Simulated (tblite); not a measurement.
# GFN1-xTB run of OF2 (SMILES FOF)

What is the electronic atomisation energy of OF2 at GFN1-xTB? 

The results are computed with tblite 0.8.0.

10 further runs of the same task are left out: 10 set aside as unsound or not needed.

**Experimental background.**

From Active Thermochemical Tables, for the gas at 298.15 K: atomisation enthalpy 383.31 kJ/mol.

From NIST CCCBDB, for the gas: dipole moment 0.3 D.

How close the calculation comes is told below.

### Step 1. The system as given

OF2 has 3 atoms, charge 0, and is taken as a singlet. SMILES: `FOF`. The shape is that of a PBE0-D4/def2-TZVP optimisation.

Bond lengths: F1–O2 1.381 Å, O2–F3 1.381 Å. Angles: F1–O2–F3 103.9°.

### Step 2. Energy and forces at GFN1-xTB

run.py

```python
# GFN1-xTB energy and gradient
import json
import numpy as np
from tblite.interface import Calculator

symbols = ["F", "O", "F"]
numbers = np.array([9, 8, 9])
positions = np.array([  # bohr
    [1.801457, -0.642431, 0.922697],
    [0.000983, 1.065635, 0.117239],
    [-1.802440, -0.423223, -1.039935],
])

xtb = Calculator("GFN1-xTB", numbers, positions, charge=0, uhf=0)
xtb.set("accuracy", 0.1)
xtb.add("spin-polarization", 1.0)
res = xtb.singlepoint()

print(f"Total energy: {res.get('energy'):.8f} Eh")
eps = np.atleast_2d(res.get("orbital-energies")) * 27.211386
occ = np.atleast_2d(res.get("orbital-occupations"))
filled = occ.sum(axis=0) if eps.shape[0] == 1 else occ[0]
homo = np.nonzero(filled > 0.5)[0].max()
print("  MO   occupation   energy/eV")
for i in range(max(0, homo - 4), min(eps.shape[1], homo + 5)):
    print(f"{i + 1:4d} {filled[i]:10.4f} {eps[0, i]:12.4f}")
mu = res.get("dipole") * 2.541746
print(f"|mu|: {np.linalg.norm(mu):.4f} D, components " + " ".join(f"{c:.4f}" for c in mu))
q = res.get("charges")
g = res.get("gradient")
print("atom     charge      dE/dx        dE/dy        dE/dz   (Eh/bohr)")
for i, s in enumerate(symbols):
    print(f"{s:<2}{i + 1:<3} {q[i]:9.4f} {g[i, 0]:12.7f} {g[i, 1]:12.7f} {g[i, 2]:12.7f}")
print(f"gradient norm {np.linalg.norm(g):.6f} Eh/bohr")
out = {k: np.asarray(res.get(k)).tolist() for k in ("energy", "gradient", "charges", "dipole", "orbital-energies", "orbital-occupations")}
out.update(symbols=symbols, positions=(positions * 0.529177210903).tolist())
json.dump(out, open("results.json", "w"))
```

On the command line:

```bash
$ python run.py
```

What it wrote:

```text
------------------------------------------------------------
  cycle        total energy    energy error   density error
------------------------------------------------------------
      1     -14.73098162694  -1.4732944E+01   1.1725262E-01
      2     -14.73105909318  -7.7466239E-05   6.9700928E-02
      3     -14.73105368132   5.4118587E-06   3.5290849E-03
      4     -14.73106142385  -7.7425328E-06   2.3253743E-05
      5     -14.73106142387  -1.6068924E-11   1.3629550E-05
      6     -14.73106142387  -6.2811978E-12   2.3793014E-10
------------------------------------------------------------

 total:                                   0.001 sec
Total energy: -14.73106142 Eh
  MO   occupation   energy/eV
   6     1.0000     -19.5629
   7     1.0000     -17.2162
   8     1.0000     -16.8887
   9     1.0000     -16.8424
  10     1.0000     -14.9560
  11     0.0000      -7.9785
  12     0.0000      -7.6319
|mu|: 0.1606 D, components -0.0001 -0.1596 -0.0175
atom     charge      dE/dx        dE/dy        dE/dz   (Eh/bohr)
F 1     -0.0025    0.0062359   -0.0086156    0.0024940
O 2      0.0051    0.0000190    0.0164749    0.0018146
F 3     -0.0025   -0.0062549   -0.0078593   -0.0043086
gradient norm 0.022661 Eh/bohr
```

Wall time 0.1 s (1 thread of Intel Xeon 6975P-C (Granite Rapids), shared host).

### Step 3. The F atom: the energy at GFN1-xTB

input.xyz

```xyz
1

F      0.000000     0.000000     0.000000
```

xtb_job.py

```python
import json
import numpy as np
from tblite.interface import Calculator
from tblite.interface import symbols_to_numbers

symbols = list(map(str, np.loadtxt("input.xyz", skiprows=2, usecols=0, dtype=str, ndmin=1)))
numbers = np.array(symbols_to_numbers(symbols))
positions = np.loadtxt("input.xyz", skiprows=2, usecols=(1, 2, 3), ndmin=2) / 0.5291772

calculator = Calculator("GFN1-xTB", numbers, positions, charge=0, uhf=1)
calculator.set("verbosity", 0)
calculator.set("accuracy", 0.1)
calculator.add("spin-polarization", 1.0)
wfn = calculator.singlepoint()

print(f"Energy: {wfn.get('energy') * 2625.4996:.8f} kJ/mol")
eps = np.atleast_2d(wfn.get("orbital-energies")) * 27.211386
occ = np.atleast_2d(wfn.get("orbital-occupations"))
filled = occ.sum(axis=0) if eps.shape[0] == 1 else occ[0]
homo = np.nonzero(filled > 0.5)[0].max()
print("  MO   occupation   energy/eV")
for i in range(max(0, homo - 4), min(eps.shape[1], homo + 5)):
    print(f"{i + 1:4d} {filled[i]:10.4f} {eps[0, i]:12.4f}")
mu = wfn.get("dipole") * 2.541746
print(f"|mu|: {np.linalg.norm(mu):.4f} D, components " + " ".join(f"{c:.4f}" for c in mu))
q = wfn.get("charges")
print("Charges:", " ".join(f"{s}{i + 1}={c:+.4f}" for i, (s, c) in enumerate(zip(symbols, q))))
out = {k: np.asarray(wfn.get(k)).tolist() for k in ("energy", "gradient", "charges", "dipole", "orbital-energies", "orbital-occupations")}
out.update(symbols=symbols, positions=(positions * 0.529177210903).tolist())
json.dump(out, open("results.json", "w"))
```

Run the same way, it converges to -5.01191 Eh (log not shown).

### Step 4. The O atom: the energy at GFN1-xTB

job.py

```python
# GFN1-xTB single point
import json
import numpy as np
from tblite.interface import Calculator

symbols = ["O"]
numbers = np.array([8])
positions = np.array([  # bohr
    [0.000000, 0.000000, 0.000000],
])

calculator = Calculator("GFN1-xTB", numbers, positions, charge=0, uhf=2)
calculator.set("verbosity", 0)
calculator.set("accuracy", 0.1)
calculator.add("spin-polarization", 1.0)
sp = calculator.singlepoint()

print(f"total energy: {sp.get('energy'):.8f} Eh")
eps = np.atleast_2d(sp.get("orbital-energies")) * 27.211386
occ = np.atleast_2d(sp.get("orbital-occupations"))
filled = occ.sum(axis=0) if eps.shape[0] == 1 else occ[0]
homo = np.nonzero(filled > 0.5)[0].max()
print(f"HOMO {eps[0, homo]:.4f} eV")
if homo + 1 < eps.shape[1]:
    print(f"LUMO {eps[0, homo + 1]:.4f} eV, gap {eps[0, homo + 1] - eps[0, homo]:.4f} eV")
mu = sp.get("dipole") * 2.541746
print(f"dipole: {np.linalg.norm(mu):.4f} D, components " + " ".join(f"{c:.4f}" for c in mu))
q = sp.get("charges")
print("Charges:", " ".join(f"{s}{i + 1}={c:+.4f}" for i, (s, c) in enumerate(zip(symbols, q))))
out = {k: np.asarray(sp.get(k)).tolist() for k in ("energy", "gradient", "charges", "dipole", "orbital-energies", "orbital-occupations")}
out.update(symbols=symbols, positions=(positions * 0.529177210903).tolist())
json.dump(out, open("results.json", "w"))
```

Run the same way, it converges to -4.40654 Eh (log not shown).

### Step 5. Results

Level: GFN1-xTB.

| quantity | value |
| --- | --- |
| molecule: total energy | -14.73106 Eh |
| molecule: dipole moment | 0.16 D |
| molecule: HOMO energy | -14.96 eV |
| molecule: LUMO energy | -7.98 eV |
| molecule: HOMO–LUMO gap | 6.98 eV |
| molecule: largest force on an atom | 0.852 eV/Å |
| F atom: total energy | -5.01191 Eh |
| F atom: dipole moment | 0.00 D |
| F atom: HOMO energy (as the program lists it) | -18.09 eV |
| F atom: largest force on an atom | 0.000 eV/Å |
| O atom: total energy | -4.40654 Eh |
| O atom: dipole moment | 0.00 D |
| O atom: HOMO energy (as the program lists it) | -19.40 eV |
| O atom: largest force on an atom | 0.000 eV/Å |
| electronic atomisation energy | 8.183 eV |

Taking the molecule apart into free atoms costs 8.18 eV (189 kcal/mol), before zero-point energy and without spin-orbit coupling. The largest force (molecule) is 0.85 eV/Å: the shape isn't a stationary point for this species at this level. With the thermal term of GFN2-xTB and the atoms' spin-orbit lowering this is an atomisation enthalpy of 781 kJ/mol at 298 K; the measured one is 383 kJ/mol (Active Thermochemical Tables), an error of +398 kJ/mol. Tight-binding and semi-empirical models aren't fitted to free atoms, so this value can be far from the true one. The measured dipole moment is 0.30 D (NIST CCCBDB); the computed value is 0.14 D (46 %) too low.
